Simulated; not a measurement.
**Ba2YReO6 (Fm-3m): cell relaxations under several functionals**

A script is to give cell relaxations under several functionals; the system is Ba2YReO6 (Fm-3m).

All numbers are computed with an electronic-structure code, driven from Python. The levels of theory stand in the script.

**1. The system**

Symmetry: Fm-3m, No. 225, cubic system. The conventional cell has a = 8.274 Å, b = 8.274 Å, c = 8.274 Å, α = 90.00°, β = 90.00°, γ = 90.00°. Around Ba (site symmetry -43m) lie 12 O at 2.93 Å. Around Y (site symmetry m-3m) lie 6 O at 2.07 Å. Around Re (site symmetry m-3m) lie 6 O at 2.07 Å. O (site symmetry 4mm) has 1 Y at 2.07 Å and 1 Re at 2.07 Å and 4 Ba at 2.93 Å in its first shell of neighbours.

The script reads POSCAR:

```text
Ba2YReO6
1.0
   0.00000000    4.13700000    4.13700000
   4.13700000    0.00000000    4.13700000
   4.13700000    4.13700000    0.00000000
Ba Y Re O
2 1 1 6
Direct
   0.25000000    0.25000000    0.25000000
   0.75000000    0.75000000    0.75000000
   0.50000000    0.50000000    0.50000000
   0.00000000    0.00000000    0.00000000
   0.75000000    0.25000000    0.25000000
   0.25000000    0.75000000    0.25000000
   0.25000000    0.75000000    0.75000000
   0.75000000    0.25000000    0.75000000
   0.25000000    0.25000000    0.75000000
   0.75000000    0.75000000    0.25000000
```

**2. The code**

Input file ba2yreo6_lattice.py:

```python
"""How the lattice of Ba2YReO6 depends on the functional."""

from dataclasses import dataclass
import logging
import sys

import dft as az
from ase.io import read
import numpy as np

logging.basicConfig(stream=sys.stdout, format="[%(levelname)s] %(message)s")
log = logging.getLogger("calc")
log.setLevel(logging.INFO)


@dataclass
class RunConfig:
    max_iterations: int = 80
    kmesh: tuple[int, ...] = (3, 3, 3)
    smearing: str = "Gaussian"
    smearing_width: float = 0.05


opts = RunConfig()

def edges_and_angles(cell):
    cell = np.asarray(cell)
    a, b, c = np.linalg.norm(cell, axis=1)
    cosines = cell[1] @ cell[2] / (b * c), cell[0] @ cell[2] / (a * c), cell[0] @ cell[1] / (a * b)
    return (a, b, c, *np.degrees(np.arccos(cosines)))


def main() -> None:
    atoms = read("POSCAR", format="vasp")
    crystal = az.Crystal.from_ase(atoms)

    base = crystal.calculation()
    base = base.scf(max_iterations=opts.max_iterations)
    base = base.kpoints(*opts.kmesh, center="monkhorst-pack").occupations(opts.smearing, width=opts.smearing_width)
    base = base.relax(cell=True, max_steps=100)

    levels = [("pbesol", "none"), ("pbesol", "d3bj"), ("lda", "none")]
    log.info("level            a       b       c    alpha   beta  gamma  V/atom  steps")
    for name, dispersion in levels:
        seen = []
        run = base.functional(name, dispersion=dispersion).session().plan()
        out = run.execute(on_event=lambda e: seen.append(e) if e["event"] == "relax_step" else None)
        cell = out.lattice.cell_ang
        label = name if dispersion == "none" else f"{name}+{dispersion}"
        print("{:13s} {:7.4f} {:7.4f} {:7.4f} {:6.2f} {:6.2f} {:6.2f}".format(label, *edges_and_angles(cell)), f"{abs(np.linalg.det(cell)) / len(out.lattice.sites):7.3f} {len(seen):5d}")


if __name__ == "__main__":
    main()
```

**3. What the engine is handed**

The engine receives this input (first run):

```yaml
crystal:
  lattice:
    - [0.0, 4.137, 4.137]
    - [4.137, 0.0, 4.137]
    - [4.137, 4.137, 0.0]
  atoms:
    - { symbol: Ba, position: [0.25, 0.25, 0.25] }
    - { symbol: Ba, position: [0.75, 0.75, 0.75] }
    - { symbol: "Y", position: [0.5, 0.5, 0.5] }
    - { symbol: Re, position: [0.0, 0.0, 0.0] }
    - { symbol: O, position: [0.75, 0.25, 0.25] }
    - { symbol: O, position: [0.25, 0.75, 0.25] }
    - { symbol: O, position: [0.25000000000000006, 0.75, 0.75] }
    - { symbol: O, position: [0.75, 0.25000000000000006, 0.75] }
    - { symbol: O, position: [0.25, 0.25, 0.75] }
    - { symbol: O, position: [0.75, 0.75, 0.25000000000000006] }
kpoints:
  mp_grid:
    grid: [3, 3, 3]
    shift: [0.0, 0.0, 0.0]
hamiltonian:
  xc: pbesol
  dispersion: none
scf:
  max_iter: 80
  occupations:
    method: gaussian
    width: 0.05
relax:
  max_steps: 100
  cell: {}
```

**4. Running it**

Started as:

```bash
$ python ba2yreo6_lattice.py
```

The program printed:

```text
[INFO] level            a       b       c    alpha   beta  gamma  V/atom  steps
DeckWarning: basis.ecutwfc = 420 eV, auto-derived from the records' recommended cutoffs: set by Ba (normal level)
pbesol         5.8809  5.8809  5.8809  60.00  60.00  60.00  14.382     7
pbesol+d3bj    5.8458  5.8458  5.8458  60.00  60.00  60.00  14.126     6
lda            5.8309  5.8309  5.8309  60.00  60.00  60.00  14.018     8
```

(Warnings from the package without file and line.)

Wall time 48 s (1 thread of Arm Neoverse V2, shared host); peak memory 0.57 GiB.

**5. What changed from run to run**

The engine's inputs for the other runs:

Run 2, against run 1:

```diff
@@ -23 +23 @@
-  dispersion: none
+  dispersion: d3bj
```

Run 3, against run 1:

```diff
@@ -22 +22 @@
-  xc: pbesol
+  xc: lda
```

**6. What each run gave**

The 3 runs, in the order started:

```tsv
run	functional	dispersion	energy (eV/atom)	final volume (Å³/atom)	SCF cycles in all	CPU time (s)
1	pbesol	none	-2963.4668	14.38	46	16
2	pbesol	d3bj	-2963.7123	14.13	39	13
3	lda	none	-2925.6739	14.02	52	17
```

Energies are free energies F = E - TS of the smeared occupations. Totals under unlike functionals or potentials can't be compared directly.

**7. How the relaxation of run 1 went**

The steps of the relaxation:

```csv
step,E - E(step 1) (eV/cell),largest force component (eV/Å),pressure (GPa),volume (Å³)
1,0.0000,4.5719,1.45,141.61
2,-1.7727,0.5308,1.16,143.37
3,-1.7893,0.0771,-0.99,144.53
4,-1.7946,0.0054,0.00,143.72
5,-1.8001,0.0051,0.10,143.72
6,-1.7998,0.0002,0.00,143.82
7,-1.7998,0.0002,0.00,143.82
```

Step 1 is the start. Steps 5, 7 each repeat the geometry before them on a plane-wave basis chosen anew, so the energy can jump there without any move.

Lengths and angles in the start's conventional setting:

|  | before | after | change |
| --- | --- | --- | --- |
| a (Å) | 8.274 | 8.317 | +0.5 % |
| b (Å) | 8.274 | 8.317 | +0.5 % |
| c (Å) | 8.274 | 8.317 | +0.5 % |
| volume (Å³/atom) | 14.16 | 14.38 | +1.6 % |
| shortest distance (Å) | 2.068 | 1.948 | -5.8 % |
| space group (0.01 Å) | Fm-3m | Fm-3m | same |

The run keeps the 48 symmetry operations of the start, so it could not have lowered the symmetry.

**8. The relaxation of run 3, step by step**

Step by step:

| step | energy from step 1 (eV/cell) | largest force component (eV/Å) | pressure (GPa) | volume (Å³) |
| --- | --- | --- | --- | --- |
| 1 | 0.0000 | 4.6075 | -2.80 | 141.61 |
| 2 | -1.8120 | 0.7690 | 3.66 | 138.25 |
| 3 | -1.8441 | 0.1732 | -2.11 | 141.78 |
| 4 | -1.8621 | 0.0185 | -0.05 | 140.25 |
| 5 | -1.8622 | 0.0003 | 0.00 | 140.23 |
| 6 | -1.8560 | 0.0003 | -0.05 | 140.23 |
| 7 | -1.8562 | 0.0000 | 0.00 | 140.18 |
| 8 | -1.8562 | 0.0000 | 0.00 | 140.18 |

Step 1 is the start. Steps 6, 8 each repeat the geometry before them on a plane-wave basis chosen anew, so the energy can jump there without any move.

Lengths and angles in the start's conventional setting:

|  | before | after | change |
| --- | --- | --- | --- |
| a (Å) | 8.274 | 8.246 | -0.3 % |
| b (Å) | 8.274 | 8.246 | -0.3 % |
| c (Å) | 8.274 | 8.246 | -0.3 % |
| volume (Å³/atom) | 14.16 | 14.02 | -1.0 % |
| shortest distance (Å) | 2.068 | 1.933 | -6.6 % |
| space group (0.01 Å) | Fm-3m | Fm-3m | same |

The run keeps the 48 symmetry operations of the start, so it could not have lowered the symmetry.

**9. What came out**

| quantity | value |
| --- | --- |
| runs compared | 3 |
| relaxed volume | 14.02 (lda) to 14.38 Å³/atom (pbesol) |

From smallest to largest: LDA (14.02 Å³ an atom, -1.0 % against the start), PBEsol+D3BJ (14.13 Å³ an atom, -0.2 % against the start) and PBEsol (14.38 Å³ an atom, +1.6 % against the start). The spread is 2.6 % in volume. In run 1, over 4 moves the cell grew by 1.6 % in volume, and the space group stayed Fm-3m. In run 3, over 5 moves the cell shrank by 1.0 % in volume, and the space group stayed Fm-3m. Notes:
- Spin is left out of this run.
- For a metal this k-point mesh is coarse: on a finer one energies can move by several to tens of meV an atom and pressures by half a GPa or more, differences at one mesh by less.
- Edges and angles that the script prints are those of the cell as typed, here a primitive one.
- Spin-orbit coupling, which matters for elements this heavy, is left out.
